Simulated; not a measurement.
# AlRu(100) (Pm-3m bulk, slab 7 Å thick) with one adsorbed N2 in a 2 × 2 cell: what a tunnelling microscope would see, part 4 of 4

The task: relax AlRu(100) (Pm-3m bulk, slab 7 Å thick) with one adsorbed N2 in a 2 × 2 cell and compute the vacuum tail of its states by energy, as an STM tip samples it, and see how charge moves on adsorption.

DFT PBE+D3(BJ), scalar-relativistic, plane waves, PAW. The steps go on from the part before.

**7. The slab alone, at its places under the adsorbate**

Input file input.yaml:

```yaml
crystal:
  lattice:
    - [5.9832, 0.0, 0.0]
    - [0.0, 5.9832, 0.0]
    - [0.0, 0.0, 29.4590001769]
  atoms:
    - { symbol: Ru, position: [0.25, 0.25, 0.3394548335] }
    - { symbol: Ru, position: [0.25, 0.75, 0.3394548335] }
    - { symbol: Ru, position: [0.75, 0.25, 0.3394548335] }
    - { symbol: Ru, position: [0.75, 0.75, 0.3394548335] }
    - { symbol: Al, position: [0.0, 0.0, 0.390230487] }
    - { symbol: Al, position: [0.0, 0.5, 0.390230487] }
    - { symbol: Al, position: [0.5, 0.0, 0.390230487] }
    - { symbol: Al, position: [0.5, 0.5, 0.390230487] }
    - { symbol: Ru, position: [0.25, 0.25, 0.4410061404] }
    - { symbol: Ru, position: [0.25, 0.75, 0.4410061404] }
    - { symbol: Ru, position: [0.75, 0.25, 0.4410061404] }
    - { symbol: Ru, position: [0.75, 0.75, 0.4410061404] }
    - { symbol: Al, position: [0.0002263976, 0.0002263976, 0.4905348439] }
    - { symbol: Al, position: [0.0002263976, 0.4997736024, 0.4905348439] }
    - { symbol: Al, position: [0.4997736024, 0.0002263976, 0.4905348439] }
    - { symbol: Al, position: [0.4997736024, 0.4997736024, 0.4905348439] }
    - { symbol: Ru, position: [0.25, 0.25, 0.5428262985] }
    - { symbol: Ru, position: [0.25, 0.75, 0.5427156395] }
    - { symbol: Ru, position: [0.75, 0.25, 0.5427156395] }
    - { symbol: Ru, position: [0.75, 0.75, 0.5423624423] }
    - { symbol: Al, position: [-0.0004843689, -0.0004843689, 0.585402412] }
    - { symbol: Al, position: [-0.0004843689, 0.5004843689, 0.585402412] }
    - { symbol: Al, position: [0.5004843689, -0.0004843689, 0.585402412] }
    - { symbol: Al, position: [0.5004843689, 0.5004843689, 0.585402412] }
basis:
  ecutwfc: 420.0
  fft_grid_basis: typed
kpoints:
  mp_grid: { grid: [5, 5, 1] }
hamiltonian:
  xc: pbe
  dispersion: d3bj
  pseudopotentials: { kind: paw }
scf:
  occupations: { method: gaussian, width: 0.1 }
output:
  forces: true
  eigenvalues: true
  write_density: true
  volumetric_format: npy
efield:
  axis: 3
  dipole_correction: true
  ramp_width: 0.04
```

Started as:

```console
$ dft run input.yaml --threads 4 --pin off --max-ram 8847MiB --backend cpu --events-out ev --progress --plain --runs-dir out
```

The log of the run:

```text
Warning: RAYON_NUM_THREADS=4 ignored (pool sized by the plan → 4); use --threads N
Engine: dft, aarch64-unknown-linux-gnu
Pseudopotentials: kind: paw
Pseudopotential: Ru, paw, valence charge 16, recommended cutoff 420 eV (normal), Ru.paw
Pseudopotential: Al, paw, valence charge 3, recommended cutoff 420 eV (normal), Al.paw
Functional definition: PBE
  parameter kappa = 0.804
  parameter beta = 0.06672455060314922
  exchange = pbe_x(kappa = kappa, mu = beta*pi^2/3)
  correlation = pbe_c(beta = beta)
Crystal: 24 atoms, lattice volume = 1054.593 Å³
Basis set: ecut = 420 eV, 20467 PW (Γ), exchange–correlation on 80×80×400 points (8 copies of the dense FFT grid, shifted against one another)
Bands: 138, of which v1, the nominal top of the filled ones, is band 114 counted from 1 (113 counted from 0)
Symmetry: 8 space group operations
Space group: P4mm (ITA 99), of the structure as read, at distance tolerance 1.0e-4 Å
k-points: 6 of 25
Non-local potential: Ru, projectors of the file, l = 0: 3, l = 1: 2, l = 2: 2, l = 3: 1
Non-local potential: Al, projectors of the file, l = 0: 2, l = 1: 2, l = 2: 1
PAW form: soft (Blöchl's): semilocal exchange-correlation on the pseudo side does not see the compensation charge
PAW one-centre angular grid: Ru, 590 points (default); XC on 64 Gauss nodes
PAW one-centre angular grid: Al, 110 points (default); XC on 64 Gauss nodes
Initial density: superposition of atomic densities (neutral atoms: chi_scale 0, normalization atom), corrected by the library's trained network
Initial wavefunctions: pseudopotential atomic-orbital guess
Functional: x = pbe(κ = 0.804, μ = 0.2195149727645171), c = pbe(β = 0.06672455060314922)
SCF iter   1: F=—  HF=-77007.015692 eV  |F-HF|=—  |Δ(HF+E_count)|=         —  Δρ=6.25e-3  dr2=3.36e0  ethr=1.77e-3  p=0.230 e·Å  D=3.95e-2 V/Å  ΔV_dip=-1.16 eV  dr2_dipole=8.03e-1  V_vac-E_F(+/−)=3.14/4.30 eV  ⟨swp⟩=10.5  Hψ=3978  notcnv=0  defer=7
efield: sawtooth ramp at fractional position 0.9424 (placed from the atoms, in the widest stretch of the axis that holds none; the zero of the levels goes with the place), width 0.0400; the density the first Hamiltonian is built on has a dipole p = 0.230 e·Å; the dipole correction subtracts the counter field D = 3.95e-2 V/Å, which shifts the + side's vacuum level by -1.16 eV against the − side's; the planar-averaged density in the ramp window peaks in size at 3.7e-6 e/Å³
preconditioner: auto → LDOS  [metal: Δε(μ)=0.021 eV  Ē_g=4.783 eV  σ=0.100 eV  W_gap=0.12  n_scr=158 (ndim 8)  ℏωp=13.1 eV  f_vac=0.622  D(μ)=23.82/eV (n_scr^D=138)  β→1.0]
SCF iter   2: F=—  HF=-77006.905084 eV  |F-HF|=—  |Δ(HF+E_count)|=   1.11e-1  Δρ=2.03e-3  dr2=1.11e-1  ethr=1.47e-3  p=0.207 e·Å  D=3.55e-2 V/Å  ΔV_dip=-1.05 eV  dr2_dipole=2.70e-3  V_vac-E_F(+/−)=3.29/4.34 eV  ⟨swp⟩=2.0  Hψ=998  notcnv=0  defer=68
SCF iter   3: F=—  HF=-77006.913195 eV  |F-HF|=—  |Δ(HF+E_count)|=   8.11e-3  Δρ=1.66e-3  dr2=9.11e-2  ethr=4.86e-5  p=0.233 e·Å  D=4.01e-2 V/Å  ΔV_dip=-1.18 eV  dr2_dipole=5.52e-4  V_vac-E_F(+/−)=3.10/4.28 eV  ⟨swp⟩=2.7  Hψ=1636  notcnv=0  defer=77
SCF iter   4: F=—  HF=-77006.899934 eV  |F-HF|=—  |Δ(HF+E_count)|=   1.33e-2  Δρ=3.44e-4  dr2=2.19e-3  ethr=4.00e-5  p=0.224 e·Å  D=3.85e-2 V/Å  ΔV_dip=-1.13 eV  dr2_dipole=9.95e-5  V_vac-E_F(+/−)=3.18/4.31 eV  ⟨swp⟩=2.0  Hψ=1132  notcnv=0  defer=77
SCF iter   5: F=—  HF=-77006.899774 eV  |F-HF|=—  |Δ(HF+E_count)|=   1.61e-4  Δρ=9.64e-5  dr2=2.04e-4  ethr=9.62e-7  p=0.225 e·Å  D=3.86e-2 V/Å  ΔV_dip=-1.14 eV  dr2_dipole=4.43e-6  V_vac-E_F(+/−)=3.18/4.32 eV  ⟨swp⟩=2.7  Hψ=1480  notcnv=0  defer=77
SCF iter   6: F=—  HF=-77006.899878 eV  |F-HF|=—  |Δ(HF+E_count)|=   1.04e-4  Δρ=4.99e-5  dr2=8.58e-5  ethr=8.95e-8  p=0.226 e·Å  D=3.87e-2 V/Å  ΔV_dip=-1.14 eV  dr2_dipole=7.30e-8  V_vac-E_F(+/−)=3.18/4.32 eV  ⟨swp⟩=2.2  Hψ=1119  notcnv=0  defer=77
SCF iter   7: F=—  HF=-77006.897944 eV  |F-HF|=—  |Δ(HF+E_count)|=   1.93e-3  Δρ=1.74e-5  dr2=8.48e-6  ethr=3.76e-8  p=0.226 e·Å  D=3.88e-2 V/Å  ΔV_dip=-1.14 eV  dr2_dipole=5.78e-8  V_vac-E_F(+/−)=3.18/4.32 eV  ⟨swp⟩=2.3  Hψ=1168  notcnv=0  defer=52
SCF iter   8: F=—  HF=-77006.897945 eV  |F-HF|=—  |Δ(HF+E_count)|=   5.17e-7  Δρ=5.47e-6  dr2=5.62e-7  ethr=3.72e-9  p=0.226 e·Å  D=3.88e-2 V/Å  ΔV_dip=-1.14 eV  dr2_dipole=1.18e-7  V_vac-E_F(+/−)=3.18/4.32 eV  ⟨swp⟩=2.7  Hψ=1430  notcnv=0  defer=52
SCF iter   9: F=-77006.897946 eV  HF=-77006.897945 eV  |F-HF|=3.08e-7  |Δ(HF+E_count)|=   3.25e-7  Δρ=1.60e-6  dr2=5.26e-8  ethr=4.39e-11  p=0.226 e·Å  D=3.88e-2 V/Å  ΔV_dip=-1.14 eV  dr2_dipole=9.54e-9  V_vac-E_F(+/−)=3.18/4.32 eV  ⟨swp⟩=22.3  Hψ=4399  notcnv=0
SCF 1 converged in 9 iterations: F = -77006.897946 eV  dr2 = 5.26e-8
SCF converged after 9 iterations
Free energy (F): -77006.897946 eV
Harris-Foulkes:  -77006.897945 eV  (|F-HF|=3.08e-7)
Internal energy: -77006.776317 eV  (E = F + TS)
E sigma→0 (E₀):  -77006.837131 eV
Entropy (-TS):   -0.121629 eV (-5.068 meV/atom)
Fermi energy:    2.417327 eV
Dipole field:    D = 0.038825 V/Å  (p = 0.226274 e·Å, saw-weighted, corrected)
Work function:   Φ+ = 3.1791 eV   Φ− = 4.3228 eV
Levels:          The Fermi level and band energies are counted from a zero that moves with the ramp; work functions are not
--- Per-component energies (eV) ---
  E_band       = -4568.417603
  E_kinetic    = 6501.207701
  E_local      = -341635.930587  (includes V_loc(G=0)·N_el)
  E_nonlocal   = 4265.544064
  E_hartree    = 166125.357830
  E_xc         = -2770.559824
  E_vxc        = -3226.398577  (∫ρ·V_xc dr)
  E_paw        = -47153.411930  (= ΣΔE_a)
  E_vpaw       = -2727.137950  (= ΣTr[D̂ρ^β])
  E_aug_tail   = -0.002123  (compensation charges beyond the density's cutoff)
  E_efield     = 0.004393  (sawtooth field / dipole correction)
  E_vefield    = 3.623345  (∫n·V_field dr)
  E_ewald      = 137670.242642
  E_disp       = -9.228482  (pairwise vdW)
  E_smearing   = -0.121629  (= −TS)
  E_closure    = 0.000000  (closes the sum)
  Σ components = -77006.897946   (vs F -77006.897946, Δ=0.00e0)
--- Forces (eV/Å), atoms counted from 1 ---
  atom   1  Ru    -0.00000000     0.00000000     0.72861611
  atom   2  Ru    -0.00000000     0.00000000     0.72933607
  atom   3  Ru     0.00000000     0.00000000     0.72933607
  atom   4  Ru     0.00000000     0.00000000     0.72502120
  atom   5  Al    -0.00133407    -0.00133407    -0.29771222
  atom   6  Al    -0.00133407     0.00133407    -0.29771222
  atom   7  Al     0.00133407    -0.00133407    -0.29771222
  atom   8  Al     0.00133407     0.00133407    -0.29771222
  atom   9  Ru     0.00000000     0.00000000    -0.43571717
  atom  10  Ru    -0.00000000     0.00000000    -0.43056601
  atom  11  Ru    -0.00000000     0.00000000    -0.43056601
  atom  12  Ru     0.00000000     0.00000000    -0.42821182
  atom  13  Al     0.00331212     0.00331212     0.00050469
  atom  14  Al     0.00331212    -0.00331212     0.00050469
  atom  15  Al    -0.00331212     0.00331212     0.00050469
  atom  16  Al    -0.00331212    -0.00331212     0.00050469
  atom  17  Ru    -0.00000000     0.00000000    -0.01272964
  atom  18  Ru     0.00000000     0.00000000    -0.01172081
  atom  19  Ru    -0.00000000     0.00000000    -0.01172081
  atom  20  Ru    -0.00000000     0.00000000     0.03674379
  atom  21  Al     0.01658800     0.01658800     0.00025862
  atom  22  Al     0.01658800    -0.01658800     0.00025862
  atom  23  Al    -0.01658800     0.01658800     0.00025862
  atom  24  Al    -0.01658800    -0.01658800     0.00025862
  max |Σ_I F_I| component: 2.53e-5 eV/Å
--- Band table (eV; the first three rows and the last of 6) ---
  k-point 0: bands = ["-69.5505", "-69.5350", "-69.5334", "-69.5180", "-69.4781", "-69.4628", "-69.4624", "-69.4474", "-69.3927", "-69.3782", "-69.3777", "-69.3634", "-39.7508", "-39.7508", "-39.7241", "-39.7241", "-39.6537", "-39.6284", "-39.6281", "-39.6234", "-39.6234", "-39.6062", "-39.5986", "-39.5986", "-39.5557", "-39.5387", "-39.5387", "-39.5350", "-39.5336", "-39.5193", "-39.5193", "-39.5145", "-39.4943", "-39.4943", "-39.4730", "-39.4730", "-39.4339", "-39.4173", "-39.4173", "-39.4160", "-39.4154", "-39.3993", "-39.3993", "-39.3979", "-39.3025", "-39.3025", "-39.2863", "-39.2863", "-7.1631", "-5.9836", "-4.0970", "-3.8712", "-3.6510", "-3.6510", "-3.2457", "-3.2457", "-3.2322", "-3.2320", "-3.0798", "-2.9218", "-2.9218", "-2.4907", "-2.1737", "-2.1724", "-2.0631", "-2.0631", "-1.4720", "-1.4153", "-1.3468", "-1.1341", "-1.1341", "-0.8827", "-0.7278", "-0.7140", "-0.7138", "-0.3186", "-0.3174", "-0.2216", "-0.1973", "0.2498", "0.2498", "0.3401", "0.3409", "0.4427", "0.4451", "0.5062", "0.5062", "0.7345", "0.7345", "0.7944", "0.7947", "0.8880", "0.8882", "0.8934", "0.8934", "1.2793", "1.3058", "1.3058", "1.5932", "1.5932", "1.6732", "1.6734", "1.9499", "1.9499", "2.0964", "2.0964", "2.2802", "2.3145", "2.3850", "2.3850", "2.4128", "2.4128", "2.6003", "2.6650", "2.6650", "3.0484", "3.1105", "3.1579", "3.1710", "3.1710", "3.4546", "3.4570", "3.7084", "3.8915", "4.1131", "4.1497", "4.1512", "4.1893", "4.1893", "4.2070", "4.5069", "4.5081", "5.0715", "5.6496", "6.0902", "6.2497", "6.4863", "6.5614"]
  k-point 1: bands = ["-69.5490", "-69.5359", "-69.5326", "-69.5194", "-69.4766", "-69.4641", "-69.4611", "-69.4488", "-69.3913", "-69.3794", "-69.3765", "-69.3648", "-39.7483", "-39.7308", "-39.7265", "-39.7048", "-39.6513", "-39.6307", "-39.6262", "-39.6210", "-39.6082", "-39.6039", "-39.6010", "-39.5798", "-39.5593", "-39.5535", "-39.5391", "-39.5370", "-39.5365", "-39.5323", "-39.5210", "-39.5164", "-39.4923", "-39.4762", "-39.4750", "-39.4554", "-39.4373", "-39.4321", "-39.4186", "-39.4175", "-39.4156", "-39.4140", "-39.4010", "-39.3996", "-39.3210", "-39.3043", "-39.3009", "-39.2878", "-6.9732", "-5.8104", "-4.4795", "-4.0003", "-3.7981", "-3.7737", "-3.5819", "-3.4102", "-3.2125", "-3.0204", "-3.0174", "-2.9097", "-2.3464", "-2.2699", "-2.0765", "-1.9819", "-1.9378", "-1.7203", "-1.3917", "-1.3803", "-1.2731", "-1.1679", "-1.0152", "-0.8845", "-0.8167", "-0.6453", "-0.6255", "-0.5876", "-0.4239", "-0.2709", "-0.2239", "-0.1058", "0.1469", "0.1852", "0.2203", "0.3565", "0.4217", "0.4943", "0.5151", "0.5789", "0.6901", "0.7597", "0.8151", "0.9148", "0.9294", "1.0148", "1.0664", "1.2487", "1.2619", "1.3033", "1.6175", "1.6609", "1.6996", "1.7564", "1.7729", "1.9238", "1.9316", "1.9319", "1.9626", "2.0415", "2.0853", "2.3783", "2.4546", "2.4645", "2.6424", "2.6430", "2.7061", "2.8979", "3.0120", "3.1366", "3.2854", "3.3275", "3.3554", "3.4968", "3.5823", "3.6048", "3.7974", "3.9738", "4.2328", "4.3183", "4.4526", "4.5510", "4.6165", "4.6534", "5.2085", "5.5867", "5.8159", "6.1515", "6.4250", "6.5299"]
  k-point 2: bands = ["-69.5454", "-69.5393", "-69.5294", "-69.5228", "-69.4728", "-69.4680", "-69.4574", "-69.4527", "-69.3876", "-69.3830", "-69.3729", "-69.3684", "-39.7424", "-39.7325", "-39.6782", "-39.6540", "-39.6453", "-39.6367", "-39.6211", "-39.6148", "-39.6134", "-39.6126", "-39.6072", "-39.5906", "-39.5530", "-39.5483", "-39.5416", "-39.5330", "-39.5304", "-39.5275", "-39.5250", "-39.5213", "-39.4892", "-39.4869", "-39.4804", "-39.4688", "-39.4289", "-39.4276", "-39.4217", "-39.4111", "-39.4096", "-39.4094", "-39.4055", "-39.4037", "-39.3693", "-39.3513", "-39.2969", "-39.2919", "-6.4220", "-5.5617", "-5.3168", "-4.5801", "-3.7751", "-3.6255", "-3.5645", "-3.5031", "-3.0923", "-2.9436", "-2.8471", "-2.6452", "-2.4276", "-1.9531", "-1.7145", "-1.5469", "-1.5075", "-1.5033", "-1.3314", "-1.3242", "-1.2264", "-1.1039", "-1.0730", "-0.9737", "-0.9705", "-0.8919", "-0.7356", "-0.6648", "-0.6034", "-0.4436", "-0.1854", "-0.1283", "0.0832", "0.0944", "0.1689", "0.2911", "0.3732", "0.3968", "0.5298", "0.5970", "0.6185", "0.8764", "0.9450", "0.9461", "0.9582", "1.0254", "1.1541", "1.1544", "1.3104", "1.3338", "1.3658", "1.4212", "1.4277", "1.5013", "1.5992", "1.6065", "1.6674", "1.6722", "1.8250", "1.9386", "2.0313", "2.1095", "2.1340", "2.4537", "2.4584", "2.5595", "2.5767", "2.5882", "2.8960", "3.0280", "3.2558", "3.3294", "3.5549", "3.7254", "3.8154", "3.9130", "4.1180", "4.2160", "4.3207", "4.4063", "4.5886", "4.6762", "4.8116", "4.9571", "5.2479", "5.2944", "5.4778", "6.0352", "6.2607", "6.6953"]
  k-point 5: bands = ["-69.5403", "-69.5351", "-69.5341", "-69.5275", "-69.4674", "-69.4628", "-69.4625", "-69.4579", "-69.3825", "-69.3782", "-69.3778", "-69.3735", "-39.6710", "-39.6706", "-39.6632", "-39.6598", "-39.6374", "-39.6292", "-39.6290", "-39.6209", "-39.6078", "-39.6044", "-39.5974", "-39.5970", "-39.5452", "-39.5452", "-39.5412", "-39.5399", "-39.5364", "-39.5353", "-39.5339", "-39.5282", "-39.4838", "-39.4804", "-39.4758", "-39.4758", "-39.4222", "-39.4222", "-39.4215", "-39.4177", "-39.4158", "-39.4151", "-39.4145", "-39.4096", "-39.3643", "-39.3618", "-39.3575", "-39.3575", "-5.7420", "-4.9792", "-4.9788", "-4.7189", "-4.3942", "-4.0835", "-4.0828", "-3.6003", "-3.4628", "-3.2152", "-3.2137", "-2.8986", "-1.4102", "-1.2857", "-1.2390", "-1.2021", "-1.1423", "-1.1407", "-1.0643", "-1.0634", "-0.9281", "-0.8663", "-0.8655", "-0.7970", "-0.6037", "-0.5758", "-0.5729", "-0.4712", "-0.4698", "-0.4661", "-0.3728", "-0.1933", "-0.1369", "-0.1045", "0.0585", "0.0592", "0.5458", "0.5726", "0.5732", "0.6372", "0.6403", "0.6686", "0.7166", "1.0041", "1.0092", "1.0750", "1.0756", "1.0811", "1.1641", "1.1649", "1.1693", "1.2098", "1.2110", "1.2180", "1.3151", "1.3873", "1.3878", "1.3902", "1.4891", "1.5427", "1.6374", "1.8039", "1.8069", "1.8983", "1.8991", "1.9133", "1.9141", "1.9261", "2.0062", "2.0063", "2.1256", "2.3160", "3.5607", "3.7717", "3.7717", "4.0530", "4.2917", "4.7513", "4.7540", "5.3041", "5.4717", "5.4725", "5.5724", "6.2677", "6.2698", "6.3095", "6.5579", "6.7797", "6.9118", "7.1877"]
```

Run time: 45 s. Hardware: 4 threads of Arm Neoverse N1, shared host; peak memory 2.7 GiB.

This gives work function 3.18 eV (top face), 4.32 eV (bottom face); dipole along +c 0.226 e·Å per cell.

**8. The adsorbate layer alone**

Input file input.yaml:

```yaml
crystal:
  lattice:
    - [5.9832, 0.0, 0.0]
    - [0.0, 5.9832, 0.0]
    - [0.0, 0.0, 29.4590001769]
  atoms:
    - { symbol: "N", position: [0.75, 0.75, 0.7006110794] }
    - { symbol: "N", position: [0.75, 0.75, 0.7380656568] }
basis:
  ecutwfc: 420.0
  fft_grid_basis: typed
kpoints:
  mp_grid: { grid: [5, 5, 1] }
hamiltonian:
  xc: pbe
  dispersion: d3bj
  pseudopotentials: { kind: paw }
scf:
  occupations: { method: gaussian, width: 0.1 }
output:
  forces: true
  eigenvalues: true
  write_density: true
  volumetric_format: npy
efield:
  axis: 3
  dipole_correction: true
  ramp_width: 0.04
```

Started as:

```console
$ dft run input.yaml --threads 4 --pin off --max-ram 8847MiB --backend cpu --events-out ev --progress --plain --runs-dir out
```

The log of the run, cut to the lines that bear on the results:

```text
Warning: RAYON_NUM_THREADS=4 ignored (pool sized by the plan → 4); use --threads N
[...]
[... 3 set-up lines as earlier in the session ...]
[...]
Crystal: 2 atoms, lattice volume = 1054.593 Å³
Basis set: ecut = 420 eV, 20467 PW (Γ), exchange–correlation on 80×80×400 points (8 copies of the dense FFT grid, shifted against one another)
[...]
Work function:   Φ+ = 6.2511 eV   Φ− = 6.2511 eV
Levels:          The Fermi level and band energies are counted from a zero that moves with the ramp; work functions are not
[...]
--- Forces (eV/Å), atoms counted from 1 ---
  atom   1  N     -0.00000000     0.00000000     0.16680827
  atom   2  N      0.00000000     0.00000000    -0.16679158
[...]
--- Band table (eV; the first three rows and the last of 6) ---
  k-point 0: bands = ["-28.0408", "-13.4240", "-11.4735", "-11.4735", "-10.1452", "-1.8935", "-1.8935", "-0.5094", "0.1348"]
[...]
```

Run time: 4.1 s. Hardware: 4 threads of Arm Neoverse N1, shared host; peak memory 0.88 GiB.

Read from this run: gap on the mesh 8.19 eV.

**9. Density difference of adsorption**

Slab with adsorbate less slab and adsorbate layer alone, all at the adsorbed geometry (valence pseudo-densities).

Almost no charge crosses the mid-plane, and 0.03 electrons are displaced in all. The induced dipole is −0.02 e Å per cell along the outward normal.

The interaction energy at fixed geometry is −0.09 eV per adsorbate: physisorption. The adsorbate kept the symmetry of its starting site, which needn't be the most stable one. The top face's vacuum level stands 3.29 eV above the Fermi level with the adsorbate and 3.18 eV for the slab alone at the same geometry (+0.11 eV).

**10. Summary of results**

This closing draws on all 4 parts.

| quantity | value |
| --- | --- |
| work function, top face | 3.28 eV |
| gap of the slab on its mesh | none (metal) |
| corrugation at +1.50 V, tip 2.9 Å up | 1.1 Å |
| corrugation at +1.00 V, tip 4.0 Å up | 1.4 Å |
| interaction energy at fixed geometry | -0.09 eV |
| height of the adsorbate over the top atom | 3.39 Å |

**Reading.** At +1.50 V the brightest spots lie over the adsorbate, off its atoms' centres; the darkest points are over the N atoms of the adsorbate. The interaction energy at fixed geometry is −0.09 eV per adsorbate: physisorption. The adsorbate kept the symmetry of its starting site, which needn't be the most stable one. A real tip's own states and forces would change the contrast.

The gaps are Kohn-Sham values of a semilocal functional, not quasiparticle or optical gaps. Such gaps usually fall short of the measured ones.
